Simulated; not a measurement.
# Ga: response to strain

Aim: deform Ga (zz strain of -1 %) and compute stress, forces and field gradients with LAPW, PAW and all-electron datasets made for the crystal.

Method: DFT LDA, scalar-relativistic.

## Step 1: Starting point

The structure is orthorhombic, space group Cmcm (No. 63). The conventional cell has a = 2.900 Å, b = 8.130 Å, c = 3.170 Å, α = 90.00°, β = 90.00°, γ = 90.00°. Ga (site symmetry m2m) has 8 Ga at 2.68 to 2.90 Å as nearest neighbours.

Coordinates:

```xyz
2
Lattice="1.4500 -4.0650 0.0000 1.4500 4.0650 0.0000 0.0000 0.0000 3.1700" Properties=species:S:1:pos:R:3 pbc="T T T"
Ga    1.4500   -2.9837    0.7925
Ga    1.4500    2.9837    2.3775
```

Atoms are numbered in the order of the input: Ga1, Ga2.

## Step 2: The deformed structure

Space group Cmcm before, Cmcm after.

## Step 3: LAPW, all electrons

The input, input.yaml:

```yaml
crystal:
  lattice:
    - [1.45, -4.065, 0.0]
    - [1.45, 4.065, 0.0]
    - [0.0, 0.0, 3.1383]
  atoms:
    - { symbol: Ga, position: [0.867, 0.133, 0.25] }
    - { symbol: Ga, position: [0.133, 0.867, 0.75] }
kpoints:
  mp_grid: { grid: [12, 12, 10] }
  band_path:
    path:
      - [0.0, 0.0, 0.0]
      - [-0.5, 0.5, 0.0]
      - [-0.2818093587, 0.7181906413, 0.0]
      - [0.2818093587, 0.2818093587, 0.0]
      - [0.0, 0.0, 0.0]
      - [0.0, 0.0, 0.5]
      - [0.2818093587, 0.2818093587, 0.5]
      - [-0.2818093587, 0.7181906413, 0.5]
      - [-0.5, 0.5, 0.5]
    npoints: 5
scf:
  occupations: { method: fermi_dirac, width: 0.08 }
hamiltonian:
  xc: lda
  pseudopotentials: { kind: all_electron, lapw: { basis_error: 0.001 } }
output:
  forces: true
  stress: true
  eigenvalues: true
```

Run with:

```console
> dft run input.yaml --threads 1 --pin off --max-ram 3072MiB --backend cpu --events-out ev --progress --plain --runs-dir out
```

What it wrote (excerpt; [...] marks lines left out):

```text
LAPW: plane waves up to 8.265 Å⁻¹, error target 1.0e-3 eV per atom; small_component_spin mean_spin; Ga in spheres of 1.336 Å, 21 of its electrons in bands, Dirac shells []
[...]
Pseudopotentials: kind: all_electron
Pseudopotential: Ga, LAPW, valence charge 21, Koelling and Harmon's equation, gaussian nucleus
Functional definition: SPW92
[...]
Crystal: 2 atoms, lattice volume = 36.996 Å³
Basis set: ecut = 260.2380575320874 eV, 341 PW (Γ), FFT grids on a1+a2, a2, a3, exchange–correlation at level 2
Bands: 26, of which v1, the nominal top of the filled ones, is band 21 counted from 1 (20 counted from 0)
Symmetry: 8 space group operations
Space group: Cmcm (ITA 63), of the structure as read, at distance tolerance 3.3e-5 Å
k-points: 258 of 1440
[...]
SCF iter   1: F=—  HF=-105647.824532 eV  |F-HF|=—  |Δ(HF+E_count)|=         —  Δρ=1.24e-2  dr2=3.78e-2  ethr=8.95e-5  ⟨swp⟩=3.0  Hψ=45106  notcnv=0
[...]
SCF iter   8: F=-105647.738895 eV  HF=-105647.738895 eV  |F-HF|=4.05e-9  |Δ(HF+E_count)|=   8.07e-8  Δρ=6.82e-6  dr2=1.74e-8  ethr=8.09e-10  ⟨swp⟩=2.0  Hψ=18919  notcnv=0
[...]
NSCF: frozen V_eff on 41 k-points
SCF converged after 8 iterations
Free energy (F): -105647.738895 eV
[...]
E sigma→0 (E₀):  -105647.730625 eV
Entropy (-TS):   -0.016539 eV (-8.269 meV/atom)
Fermi energy:    11.747808 eV
[...]
--- Forces (eV/Å), atoms counted from 1 ---
  atom   1  Ga     0.00000000     0.18568769     0.00000000
  atom   2  Ga     0.00000000    -0.18568769     0.00000000
[...]
--- Stress (GPa, compression-positive) ---
       -5.567513       0.000000       0.000000
        0.000000      -2.458237       0.000000
        0.000000       0.000000      -1.827678
  P = ⅓ Tr σ = -3.2845 GPa (-32.845 kbar)
--- Band table (eV; the first three rows and the last of 258) ---
  k-point 0: bands = ["-131.1900", "-131.1890", "-82.4217", "-82.4171", "-82.4113", "-82.4105", "-82.4035", "-82.3945", "-3.5021", "-3.4715", "-3.4022", "-3.3866", "-3.1967", "-3.1761", "-3.1479", "-3.1360", "-3.1307", "-2.9682", "0.4153", "9.4136", "10.0434", "14.8003", "18.6137", [...]
[...]
```

Run time: 52 s. Hardware: 1 thread of Arm Neoverse V2, shared host; peak memory 0.63 GiB.

This run gives: pressure -3.28 GPa; no gap; largest force 0.186 eV/Å.

## Step 4: PAW on the default files

The input, input.yaml:

```yaml
crystal:
  lattice:
    - [1.45, -4.065, 0.0]
    - [1.45, 4.065, 0.0]
    - [0.0, 0.0, 3.1383]
  atoms:
    - { symbol: Ga, position: [0.867, 0.133, 0.25] }
    - { symbol: Ga, position: [0.133, 0.867, 0.75] }
kpoints:
  mp_grid: { grid: [12, 12, 10] }
scf:
  occupations: { method: fermi_dirac, width: 0.08 }
hamiltonian:
  xc: lda
  pseudopotentials: { kind: paw }
output:
  forces: true
  stress: true
  eigenvalues: true
  efg: { contact_densities: true }
```

Run with:

```console
> dft run input.yaml --threads 1 --pin off --max-ram 3072MiB --backend cpu --events-out ev --progress --plain --runs-dir out
```

What it wrote (excerpt; [...] marks lines left out):

```text
[...]
Pseudopotentials: kind: paw
Pseudopotential: Ga, paw, valence charge 13, recommended cutoff 420 eV (normal)
Functional definition: SPW92
[...]
Crystal: 2 atoms, lattice volume = 36.996 Å³
Basis set: ecut = 420 eV, 715 PW (Γ)
Bands: 17, of which v1, the nominal top of the filled ones, is band 13 counted from 1 (12 counted from 0)
Symmetry: 8 space group operations
Space group: Cmcm (ITA 63), of the structure as read, at distance tolerance 3.3e-5 Å
k-points: 258 of 1440
[...]
SCF iter   1: F=—  HF=-7413.859580 eV  |F-HF|=—  |Δ(HF+E_count)|=         —  Δρ=5.90e-3  dr2=4.87e-3  ethr=1.77e-3  ⟨swp⟩=5.2  Hψ=20272  notcnv=0
[...]
SCF iter   8: F=-7413.857177 eV  HF=-7413.857177 eV  |F-HF|=7.00e-9  |Δ(HF+E_count)|=   2.23e-7  Δρ=3.94e-6  dr2=2.80e-9  ethr=3.85e-10  ⟨swp⟩=5.1  Hψ=18880  notcnv=0
[...]
SCF converged after 8 iterations
Free energy (F): -7413.857177 eV
[...]
  atom   1  Ga     0.00000000     0.18652964     0.00000000
  atom   2  Ga     0.00000000    -0.18652964     0.00000000
[...]
--- Stress (GPa, compression-positive) ---
       -5.607020       0.000000       0.000000
        0.000000      -2.509907       0.000000
        0.000000       0.000000      -1.873410
  P = ⅓ Tr σ = -3.3301 GPa (-33.301 kbar)
--- PAW observables at the nuclei: V_zz in 10²¹ V/m², potentials from the cell's mean, atoms counted from 1 ---
  atom   1  Ga V_zz =    -2.856858   η = 0.1934   by run symmetry: allowed
            electrostatic potential = -4133.192652 V   contact ρ = 186492.834639 e/Å³
  atom   2  Ga V_zz =    -2.856858   η = 0.1934   by run symmetry: allowed
            electrostatic potential = -4133.192652 V   contact ρ = 186492.834639 e/Å³
--- Band table (eV; the first three rows and the last of 258) ---
  k-point 0: bands = ["-5.6217", "-5.5910", "-5.5217", "-5.5057", "-5.3163", "-5.2964", "-5.2675", "-5.2561", "-5.2510", "-5.0887", "-1.6854", "7.3086", "7.9427", "12.6962", "16.5072", "17.3260", "18.2646"]
[...]
```

Wall time 9.2 s (1 thread of Arm Neoverse V2, shared host); peak memory 0.42 GiB.

This run gives: pressure -3.33 GPa; no gap; largest force 0.187 eV/Å; Vzz Ga1 -2.86 (η = 0.19) (10²¹ V/m²).

## Step 5: All-electron PAW on datasets made for the crystal

input.yaml: that of step 4 with these lines changed.

```diff
@@ -14,3 +14,3 @@
   xc: lda
-  pseudopotentials: { kind: paw }
+  pseudopotentials: { kind: all_electron, datasets: crystal }
 output:
```

Run with:

```console
> dft run input.yaml --threads 1 --pin off --max-ram 3072MiB --backend cpu --events-out ev --progress --plain --runs-dir out
```

What it wrote:

```text
hamiltonian.pseudopotentials.datasets: crystal makes datasets for this crystal and solves the spheres of its atoms anew in each pass: cutoff 260.0 eV, the density's 1040.0 eV; for an error of 0.50 meV an atom under PBE, 1.0 meV for the cell; an energy difference from a run of another recipe may be off by several times the error for the cell, under r2SCAN by more, where some 0.1 meV an atom stays at smaller errors; Ga in spheres of 1.334 Å, 13 of its electrons in bands
Engine: dft
Pseudopotentials: kind: all_electron
Pseudopotential: Ga, paw, valence charge 13, recommended cutoff 260 eV (normal), Koelling and Harmon's equation, gaussian nucleus
Functional definition: SPW92
  exchange = slater_x
  correlation = pw_c
Crystal: 2 atoms, lattice volume = 36.996 Å³
Basis set: ecut = 260 eV, 341 PW (Γ)
Bands: 17, of which v1, the nominal top of the filled ones, is band 13 counted from 1 (12 counted from 0)
Symmetry: 8 space group operations
Space group: Cmcm (ITA 63), of the structure as read, at distance tolerance 3.3e-5 Å
k-points: 258 of 1440
Non-local potential: Ga, projectors of the file, l = 0: 1, l = 1: 1, l = 2: 2
PAW form: soft (Blöchl's): semilocal exchange-correlation on the pseudo side does not see the compensation charge
PAW one-centre angular grid: Ga, 590 points (default); XC on its mesh's 1907 points in the sphere
Initial density: superposition of atomic densities (neutral atoms: chi_scale 0, normalization atom)
Initial wavefunctions: pseudopotential atomic-orbital guess
Functional: x = slater, c = lda
iter 1 solved again at ethr=5.23e-4 eV; its pass at ethr=1.00e-1 eV (dr2=1.36e-1 eV) is discarded
SCF iter   1: F=—  HF=-105647.786103 eV  |F-HF|=—  |Δ(HF+E_count)|=         —  Δρ=1.87e-2  dr2=1.26e-1  ethr=5.23e-4  ⟨swp⟩=4.0  Hψ=22804  notcnv=0
preconditioner: auto → Kerker (q_TF=auto, 2.573 Å⁻¹)  [metal: Δε(μ)=0.036 eV  Ē_g=16.689 eV  σ=0.080 eV  W_gap=0.11  n_scr=12 (ndim 8)  ℏωp=31.1 eV  f_vac=0.000  D(μ)=0.76/eV (n_scr^D=2)]
SCF iter   2: F=—  HF=-105647.753010 eV  |F-HF|=—  |Δ(HF+E_count)|=   3.31e-2  Δρ=1.20e-2  dr2=5.24e-2  ethr=4.83e-4  ⟨swp⟩=2.0  Hψ=7840  notcnv=0  defer=4
iter 3 solved again at ethr=1.98e-5 eV; its pass at ethr=2.01e-4 eV (dr2=5.16e-3 eV) is discarded
SCF iter   3: F=—  HF=-105647.741519 eV  |F-HF|=—  |Δ(HF+E_count)|=   1.15e-2  Δρ=3.69e-3  dr2=5.18e-3  ethr=1.98e-5  ⟨swp⟩=2.0  Hψ=17841  notcnv=0  defer=2
SCF iter   4: F=—  HF=-105647.739983 eV  |F-HF|=—  |Δ(HF+E_count)|=   1.54e-3  Δρ=1.50e-3  dr2=8.49e-4  ethr=1.98e-5  ⟨swp⟩=3.0  Hψ=10312  notcnv=0  defer=2
SCF iter   5: F=—  HF=-105647.739594 eV  |F-HF|=—  |Δ(HF+E_count)|=   3.89e-4  Δρ=1.06e-3  dr2=4.47e-4  ethr=3.27e-6  ⟨swp⟩=2.0  Hψ=9474  notcnv=0  defer=3
SCF iter   6: F=—  HF=-105647.739378 eV  |F-HF|=—  |Δ(HF+E_count)|=   2.17e-4  Δρ=1.91e-4  dr2=1.60e-5  ethr=1.72e-6  ⟨swp⟩=3.0  Hψ=10114  notcnv=0  defer=1
SCF iter   7: F=—  HF=-105647.739370 eV  |F-HF|=—  |Δ(HF+E_count)|=   7.25e-6  Δρ=2.27e-5  dr2=2.37e-7  ethr=6.17e-8  ⟨swp⟩=3.0  Hψ=11227  notcnv=0
SCF iter   8: F=—  HF=-105647.739370 eV  |F-HF|=—  |Δ(HF+E_count)|=   1.92e-8  Δρ=8.28e-6  dr2=3.26e-8  ethr=9.12e-10  ⟨swp⟩=2.4  Hψ=7985  notcnv=0
SCF iter   9: F=-105647.739370 eV  HF=-105647.739370 eV  |F-HF|=1.46e-11  |Δ(HF+E_count)|=   4.54e-8  Δρ=1.89e-6  dr2=1.26e-9  ethr=1.25e-10  ⟨swp⟩=3.0  Hψ=11268  notcnv=0
38 of the run's printed levels, from 15.78 eV on, may lie off, as they stand: their residual norms reach 0.029 eV (residual_norms_ev in the JSON report holds each one's)
SCF 1 converged in 9 iterations: F = -105647.739371 eV  dr2 = 1.26e-9
  Residual-converged pass: ⟨swp⟩=1.9  Hψ=4879  notcnv=0  max |occ|·‖R‖ = 5.3e-6 eV (tolerance 5.3e-6 eV)  dr2=1.26e-9  dr2_onsite=3.11e-10  max |Δocc| = 4.4e-9
SCF converged after 9 iterations
Free energy (F): -105647.739371 eV
Harris-Foulkes:  -105647.739371 eV  (|F-HF|=1.46e-11)
Internal energy: -105647.722832 eV  (E = F + TS)
E sigma→0 (E₀):  -105647.731101 eV
Entropy (-TS):   -0.016538 eV (-8.269 meV/atom)
Past the cutoff: the bands carry plane waves up to 1.75 times it, of which those up to 1.5 times it add -0.000185 eV an atom, each by itself; the spheres take 0.000375 eV an atom off the energy for waves past 1.75 times it
By the cutoff:   a pressure is off by up to 0.008 GPa (1.2 times the spheres' own share and the shells' term, over an atom's volume, and 0.004 GPa: a bound that held against runs at twice the plane waves)
Past the cutoffs: a stress includes 0.0011 GPa for waves and charges beyond them, in addition to the slope of what the spheres take
In the spheres:  the bands' charges fall short by 2.2e-6 e at most (sound up to 1e-3)
Fermi energy:    11.747844 eV
--- Per-component energies (eV) ---
  The terms above E_closure are by the made datasets' own strengths, without shells solved beside the bands.
--- Forces (eV/Å), atoms counted from 1 ---
  atom   1  Ga     0.00000000     0.18568332     0.00000000
  atom   2  Ga     0.00000000    -0.18568332     0.00000000
  max |Σ_I F_I| component: 0.00e0 eV/Å
--- Stress (GPa, compression-positive) ---
       -5.570474       0.000000       0.000000
        0.000000      -2.458997       0.000000
        0.000000       0.000000      -1.829728
  P = ⅓ Tr σ = -3.2864 GPa (-32.864 kbar)
--- PAW observables at the nuclei: V_zz in 10²¹ V/m², potentials from the cell's mean, atoms counted from 1 ---
  atom   1  Ga V_zz =    -2.858195   η = 0.1896   by run symmetry: allowed
            electrostatic potential = -4129.770948 V   contact ρ = 186559.450543 e/Å³
  atom   2  Ga V_zz =    -2.858195   η = 0.1896   by run symmetry: allowed
            electrostatic potential = -4129.770948 V   contact ρ = 186559.450543 e/Å³
--- Band table (eV; the first three rows and the last of 258) ---
  k-point 0: bands = ["-3.5018", "-3.4715", "-3.4020", "-3.3868", "-3.1970", "-3.1755", "-3.1481", "-3.1361", "-3.1301", "-2.9683", "0.4153", "9.4135", "10.0435", "14.8004", "18.6137", "19.4315", "20.3701"]
  k-point 1: bands = ["-3.4830", "-3.4800", "-3.4006", "-3.3698", "-3.2148", "-3.2054", "-3.1352", "-3.1218", "-3.1157", "-2.9852", "0.5699", "9.5952", "10.0375", "13.4138", "19.5755", "20.4036", "20.5014"]
  k-point 2: bands = ["-3.4951", "-3.4272", "-3.4007", "-3.3333", "-3.2473", "-3.2446", "-3.1363", "-3.0921", "-3.0919", "-3.0286", "1.0363", "9.5402", "10.1334", "11.9419", "19.6405", "19.6755", "19.9951"]
  k-point 257: bands = ["-3.4372", "-3.4372", "-3.3467", "-3.3467", "-3.2192", "-3.2192", "-3.1420", "-3.1420", "-3.0978", "-3.0978", "6.1300", "6.1300", "7.5110", "7.5110", "21.2520", "21.2520", "23.0530"]
  guard bands above this table: 0 of the run's 17 bands, where the rule asks 2: the bands that hold charge and the lowest empty level above them stay in the table. A level can be missing at the table's top as with no guard band: raise scf.n_extra_bands
```

Wall time 45 s (1 thread of Arm Neoverse V2, shared host); peak memory 0.6 GiB.

Read from it: pressure -3.29 GPa; largest force 0.186 eV/Å; Vzz Ga1 -2.86 (η = 0.19) (10²¹ V/m²).

## Step 6: Stress and forces compared

Stress (GPa, compression positive):

```
          method     xx     yy     zz    yz    xz    xy
            LAPW  -5.57  -2.46  -1.83  0.00  0.00  0.00
             PAW  -5.61  -2.51  -1.87  0.00  0.00  0.00
crystal datasets  -5.57  -2.46  -1.83  0.00  0.00  0.00
```

Forces (eV/Å):

```
atom  LAPW x  LAPW y  LAPW z  PAW x   PAW y  PAW z  crystal datasets x  crystal datasets y  crystal datasets z
 Ga1   0.000   0.186   0.000  0.000   0.187  0.000               0.000               0.186               0.000
 Ga2   0.000  -0.186   0.000  0.000  -0.187  0.000               0.000              -0.186               0.000
```

| method | pressure (GPa) | largest force (eV/Å) | Vzz Ga1 (10²¹ V/m²) | SCF cycles, all passes |
| --- | --- | --- | --- | --- |
| LAPW | -3.28 | 0.186 | – | 8 |
| PAW | -3.33 | 0.187 | -2.86 | 8 |
| crystal datasets | -3.29 | 0.186 | -2.86 | 9 |

## Step 7: Results

| quantity | value |
| --- | --- |
| pressure | LAPW -3.28, PAW -3.33, crystal datasets -3.29 GPa |
| largest shear or deviatoric stress (LAPW) | 2.28 GPa |

The largest part of the stress beyond the pressure is 2.28 GPa in size, in the xx component; the atoms are carried along and not relaxed. No run of the undeformed cell stands beside it, so the pressure holds what the given cell had before the change. PAW: stress within 0.05 GPa of LAPW, forces within 1 meV/Å. Crystal datasets: stress within 0.01 GPa of LAPW, forces within 1 meV/Å.
